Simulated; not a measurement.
**C2H5AlBN: single points with varied inputs**

Aim: run C2H5AlBN under a spread of inputs, and see what each costs and gives.

Computed with an electronic-structure code, Gaussian basis. Level: the settings change from run to run.

## (1) The geometry

The geometry comes from an earlier relaxation with PBE0-D4 in a triple-zeta def2 set; it is a stationary point, not always the lowest conformer.

SMILES `B[C]1=C[NH][AlH]1`, 10 atoms, charge 0, spin multiplicity 1.

Atoms are counted from 1 here; the program's logs count them from 0.

Bond lengths: B1–C2 1.492 Å, B1–H6 1.207 Å, B1–H7 1.201 Å, C2–C3 1.391 Å, C2–Al5 1.916 Å, C3–N4 1.360 Å, C3–H8 1.094 Å, N4–Al5 1.853 Å, N4–H9 1.004 Å, Al5–H10 1.581 Å. Angles: C2–B1–H6 119.4°, C2–B1–H7 122.5°, H6–B1–H7 118.1°, B1–C2–C3 124.0°, B1–C2–Al5 153.2°, C3–C2–Al5 82.9°, C2–C3–N4 115.0°, C2–C3–H8 124.7°, N4–C3–H8 120.3°, C3–N4–Al5 86.1°, C3–N4–H9 120.5°, Al5–N4–H9 153.4°, C2–Al5–N4 76.0°, C2–Al5–H10 154.4°, N4–Al5–H10 129.6°.

## (2) SPW92/6-31++G**

in.yaml

```yaml
crystal:
  periodic: [false, false, false]
  atoms:
    - {symbol: B, position_ang: [-1.252953, 0.576705, -1.418728]}
    - {symbol: C, position_ang: [-0.143840, 0.242758, -0.478825]}
    - {symbol: C, position_ang: [-0.314965, -0.471342, 0.702286]}
    - {symbol: N, position_ang: [0.820923, -0.673500, 1.422806]}
    - {symbol: Al, position_ang: [1.688532, 0.264922, 0.080548]}
    - {symbol: H, position_ang: [-2.375732, 0.216992, -1.161741]}
    - {symbol: H, position_ang: [-1.076156, 1.195375, -2.432568]}
    - {symbol: H, position_ang: [-1.273045, -0.859195, 1.061672]}
    - {symbol: H, position_ang: [0.791983, -1.179364, 2.289737]}
    - {symbol: H, position_ang: [3.218352, 0.635547, -0.062188]}
basis:
  gaussian: {orbitals: "6-31++G**"}
hamiltonian: {xc: {name: SPW92}}
```

The run is started by

```bash
> dft run in.yaml --threads 2 --pin off --events-out ev --progress --plain --max-ram 4352MiB
```

The program printed:

```text
Functional definition: SPW92
  name "SPW92"
  cite "Dirac, Proc. Camb. Phil. Soc. 26, 376 (1930) doi:10.1017/S0305004100016108"
  cite "Slater, Phys. Rev. 81, 385 (1951) doi:10.1103/PhysRev.81.385"
  cite "Perdew & Wang, Phys. Rev. B 45, 13244 (1992) doi:10.1103/PhysRevB.45.13244"
  exchange = slater_x
  correlation = pw_c
1288 factors; their error is unknown
mean field evaluation 1: about -10829.4492 eV, gradient 8.6e1 eV
mean field evaluation 2: about -10674.9000 eV, gradient 1.9e2 eV
mean field evaluation 4: about -10843.0679 eV, gradient 4.9e1 eV
mean field evaluation 8: about -10849.0156 eV, gradient 8.3e-1 eV
mean field evaluation 16: about -10848.9320 eV, gradient 1.2e-4 eV
mean field -10848.93198047 eV, -398.6908966121 hartree, gradient 2.6e-5 eV, S^2 0.000000; 0 other end points of the search recorded, 0 dependent functions left out
reference -10848.93206810 eV, -398.6908998323 hartree; 21, 21 occupied and 108, 108 virtual orbitals, 1288 factors
Total energy: -10848.93206810 eV, -398.6908998323 hartree
```

It took 1.1 s on 2 threads of Arm Neoverse V2, shared host.

## (3) HF/x2c-TZVPPall

Options: multiplicity 3, a grid of angular degree 47.

in.yaml, as its differences from that of step 2:

```diff
@@ -14,3 +14,5 @@
 basis:
-  gaussian: {orbitals: "6-31++G**"}
-hamiltonian: {xc: {name: SPW92}}
+  gaussian: {orbitals: x2c-TZVPPall, final_grid: {core_spheres: 20, valence_spheres: 16, degree: 47}}
+magnetization: {spin_polarized: true, initial_magnetization: 2}
+hamiltonian: {xc: {name: HF}}
+output: {forces: true}
```

Same command.

The program printed:

```text
Functional definition: HF
  name "HF"
  cite "Fock, Z. Phys. 61, 126 (1930) doi:10.1007/BF01340294"
  parent pbe
  exchange = exact_x
  correlation = 0
1503 factors; their error is unknown
mean field evaluation 1: about -10879.4270 eV, gradient 3.2e1 eV
mean field evaluation 2: about -10884.0482 eV, gradient 1.9e1 eV
mean field evaluation 4: about -10886.3296 eV, gradient 2.3e0 eV
mean field evaluation 8: about -10886.6696 eV, gradient 6.0e-1 eV
mean field evaluation 16: about -10886.7263 eV, gradient 1.1e-1 eV
mean field evaluation 32: about -10888.3172 eV, gradient 7.9e-1 eV
mean field evaluation 64: about -10887.9915 eV, gradient 4.5e-1 eV
mean field evaluation 96: about -10884.2929 eV, gradient 1.6e1 eV
mean field evaluation 128: about -10885.3379 eV, gradient 3.5e0 eV
mean field evaluation 160: about -10886.8875 eV, gradient 4.0e-2 eV
mean field -10888.49844211 eV, -400.1449372582 hartree, gradient 1.5e-5 eV, S^2 2.027490; 2 other end points of the search recorded, 0 dependent functions left out
the calculation of the forces begins
reference -10888.49844211 eV, -400.1449372582 hartree; 22, 20 occupied and 214, 216 virtual orbitals, 1503 factors
Total energy: -10888.49844211 eV, -400.1449372582 hartree
Relativity: scalar
Atom 0 at    -1.252953     0.576705    -1.418728 Å, force    -0.904521     0.517201    -1.190840 eV/Å
Atom 1 at    -0.143840     0.242758    -0.478825 Å, force     1.638629     1.405383    -1.899398 eV/Å
Atom 2 at    -0.314965    -0.471342     0.702286 Å, force    -3.689341    -2.874869     3.775843 eV/Å
Atom 3 at     0.820923    -0.673500     1.422806 Å, force     1.611401     0.630866    -0.566556 eV/Å
Atom 4 at     1.688532     0.264922     0.080548 Å, force     0.799818    -0.246934     0.688416 eV/Å
Atom 5 at    -2.375732     0.216992    -1.161741 Å, force     0.193248     0.077234    -0.070704 eV/Å
Atom 6 at    -1.076156     1.195375    -2.432568 Å, force     0.013562    -0.100457     0.178342 eV/Å
Atom 7 at    -1.273045    -0.859195     1.061672 Å, force     0.585327     0.226757    -0.201882 eV/Å
Atom 8 at     0.791983    -1.179364     2.289737 Å, force     0.029088     0.362621    -0.618867 eV/Å
Atom 9 at     3.218352     0.635547    -0.062188 Å, force    -0.277211     0.002198    -0.094354 eV/Å
Dipole moment:     0.430254    -0.164613     0.425477 e Å
```

Wall time 20 s (2 threads of Arm Neoverse V2, shared host); peak memory 0.73 GiB.

Largest force 6.011 eV/Å, dipole 3.01 D, ⟨S²⟩ 2.027.

## (4) HSE06/def2-TZVP

Set apart from the defaults: coordinates scaled by 1.12, D4 dispersion, high accuracy, the search for lower states set to off.

in.yaml

```yaml
crystal:
  periodic: [false, false, false]
  atoms:
    - {symbol: B, position_ang: [-1.403308, 0.645910, -1.588975]}
    - {symbol: C, position_ang: [-0.161101, 0.271889, -0.536284]}
    - {symbol: C, position_ang: [-0.352761, -0.527903, 0.786561]}
    - {symbol: N, position_ang: [0.919434, -0.754320, 1.593543]}
    - {symbol: Al, position_ang: [1.891156, 0.296713, 0.090214]}
    - {symbol: H, position_ang: [-2.660820, 0.243031, -1.301149]}
    - {symbol: H, position_ang: [-1.205294, 1.338820, -2.724476]}
    - {symbol: H, position_ang: [-1.425811, -0.962299, 1.189073]}
    - {symbol: H, position_ang: [0.887021, -1.320888, 2.564505]}
    - {symbol: H, position_ang: [3.604554, 0.711812, -0.069651]}
basis:
  gaussian: {orbitals: def2-TZVP}
hamiltonian: {xc: {name: HSE06}, dispersion: d4}
accuracy: high
scf: {lower_state_search: off}
```

Launched as before.

The program printed:

```text
Functional definition: HSE06
  name "HSE06"
  cite "Heyd, Scuseria & Ernzerhof, J. Chem. Phys. 118, 8207 (2003) doi:10.1063/1.1564060"
  cite "Krukau, Vydrov, Izmaylov & Scuseria, J. Chem. Phys. 125, 224106 (2006) doi:10.1063/1.2404663"
  cite "Heyd & Scuseria, J. Chem. Phys. 120, 7274 (2004) doi:10.1063/1.1668634"
  cite "Ernzerhof & Perdew, J. Chem. Phys. 109, 3313 (1998) doi:10.1063/1.476928"
  cite "Perdew, Burke & Ernzerhof, Phys. Rev. Lett. 77, 3865 (1996) doi:10.1103/PhysRevLett.77.3865"
  parent pbe
  parameter a = 0.25
  parameter omega = 0.11/bohr
  # The whole range is PBE's own exchange, as in plane waves. The composition of these papers is wPBEh.
  exchange = pbe_x - a*pbe_x_sr(omega) + a*exact_x_sr(omega)
  correlation = pbe_c
these checks for a lower state are left out or cut short: stability, starts, cluster_reference, orbital_swaps, neighbouring_geometries, increment
3525 factors; integrals over basis functions are off by at most 4.9e-9 eV
131 factors; integrals over basis functions are off by at most 2.4e-9 eV
mean field evaluation 1: about -10897.7877 eV, gradient 6.1e1 eV
mean field evaluation 2: about -10845.9991 eV, gradient 1.2e2 eV
mean field evaluation 4: about -10907.0191 eV, gradient 9.3e0 eV
mean field evaluation 8: about -10907.4038 eV, gradient 2.2e0 eV
mean field evaluation 16: about -10907.4178 eV, gradient 1.1e-3 eV
mean field -10907.41780807 eV, -400.8402111331 hartree, gradient 4.2e-8 eV, S^2 0.000000; 0 other end points of the search recorded, 0 dependent functions left out
reference -10907.41781273 eV, -400.8402113045 hartree; 21, 21 occupied and 170, 170 virtual orbitals, 3525 factors
Total energy: -10907.57689356 eV, -400.8460574172 hartree
Checks for a lower state left out: stability, starts, cluster_reference, orbital_swaps, neighbouring_geometries, increment
```

It took 11 s on 2 threads of Arm Neoverse V2, shared host; peak memory 0.96 GiB.

## (5) revPBE0/aug-cc-pVDZ

This run has charge +1, multiplicity 2, D3(BJ) with three-body dispersion, relativity set to none.

in.yaml

```yaml
crystal:
  periodic: [false, false, false]
  atoms:
    - {symbol: B, position_ang: [-1.252953, 0.576705, -1.418728]}
    - {symbol: C, position_ang: [-0.143840, 0.242758, -0.478825]}
    - {symbol: C, position_ang: [-0.314965, -0.471342, 0.702286]}
    - {symbol: N, position_ang: [0.820923, -0.673500, 1.422806]}
    - {symbol: Al, position_ang: [1.688532, 0.264922, 0.080548]}
    - {symbol: H, position_ang: [-2.375732, 0.216992, -1.161741]}
    - {symbol: H, position_ang: [-1.076156, 1.195375, -2.432568]}
    - {symbol: H, position_ang: [-1.273045, -0.859195, 1.061672]}
    - {symbol: H, position_ang: [0.791983, -1.179364, 2.289737]}
    - {symbol: H, position_ang: [3.218352, 0.635547, -0.062188]}
basis:
  gaussian: {orbitals: aug-cc-pVDZ}
total_charge: 1
magnetization: {spin_polarized: true, initial_magnetization: 1}
hamiltonian: {xc: {name: revPBE0}, dispersion: d3bjatm, pseudopotentials: {relativity: none}}
output: {forces: true}
```

Launched as before.

The program printed:

```text
Functional definition: revPBE0
  name "revPBE0"
  cite "Zhang & Yang, Phys. Rev. Lett. 80, 890 (1998) doi:10.1103/PhysRevLett.80.890"
  cite "Adamo & Barone, J. Chem. Phys. 110, 6158 (1999) doi:10.1063/1.478522"
  cite "Perdew, Burke & Ernzerhof, Phys. Rev. Lett. 77, 3865 (1996) doi:10.1103/PhysRevLett.77.3865"
  parameter a = 0.25
  parameter kappa = 1.245
  parameter beta = 0.06672455060314922
  exchange = (1 - a)*pbe_x(kappa = kappa, mu = beta*pi^2/3) + a*exact_x
  correlation = pbe_c(beta = beta)
1628 factors; integrals over basis functions are off by at most 7.3e-4 eV
mean field evaluation 1: about -10879.8556 eV, gradient 6.5e1 eV
mean field evaluation 2: about -10695.9272 eV, gradient 1.5e2 eV
mean field evaluation 4: about -10900.4625 eV, gradient 3.1e1 eV
mean field evaluation 8: about -10906.6817 eV, gradient 8.1e-1 eV
mean field evaluation 16: about -10906.6938 eV, gradient 4.5e-3 eV
mean field -10906.69378856 eV, -400.8136039069 hartree, gradient 3.7e-5 eV, S^2 0.772600; 2 other end points of the search recorded, 0 dependent functions left out
the calculation of the forces begins
reference -10906.69385680 eV, -400.8136064148 hartree; 21, 20 occupied and 143, 144 virtual orbitals, 1628 factors
Total energy: -10907.12963487 eV, -400.8296209633 hartree
Atom 0 at    -1.252953     0.576705    -1.418728 Å, force    -2.078513     0.638773    -1.784171 eV/Å
Atom 1 at    -0.143840     0.242758    -0.478825 Å, force     1.806431     0.074544     0.460070 eV/Å
Atom 2 at    -0.314965    -0.471342     0.702286 Å, force    -0.740644    -1.464677     2.294688 eV/Å
Atom 3 at     0.820923    -0.673500     1.422806 Å, force    -1.468768     0.221741    -0.862613 eV/Å
Atom 4 at     1.688532     0.264922     0.080548 Å, force     2.610443     1.047196    -0.962389 eV/Å
Atom 5 at    -2.375732     0.216992    -1.161741 Å, force     0.118794    -0.016885     0.068088 eV/Å
Atom 6 at    -1.076156     1.195375    -2.432568 Å, force     0.120958    -0.047843     0.122265 eV/Å
Atom 7 at    -1.273045    -0.859195     1.061672 Å, force    -0.130171    -0.099876     0.130732 eV/Å
Atom 8 at     0.791983    -1.179364     2.289737 Å, force    -0.017754    -0.308811     0.528862 eV/Å
Atom 9 at     3.218352     0.635547    -0.062188 Å, force    -0.220777    -0.044161     0.004467 eV/Å
Dipole moment:     0.210019    -0.255375     0.510843 e Å
```

Wall time 9.5 s (2 threads of Arm Neoverse V2, shared host); peak memory 0.56 GiB.

Largest force 2.973 eV/Å, ⟨S²⟩ 0.773.

[end of part 1 of 2]
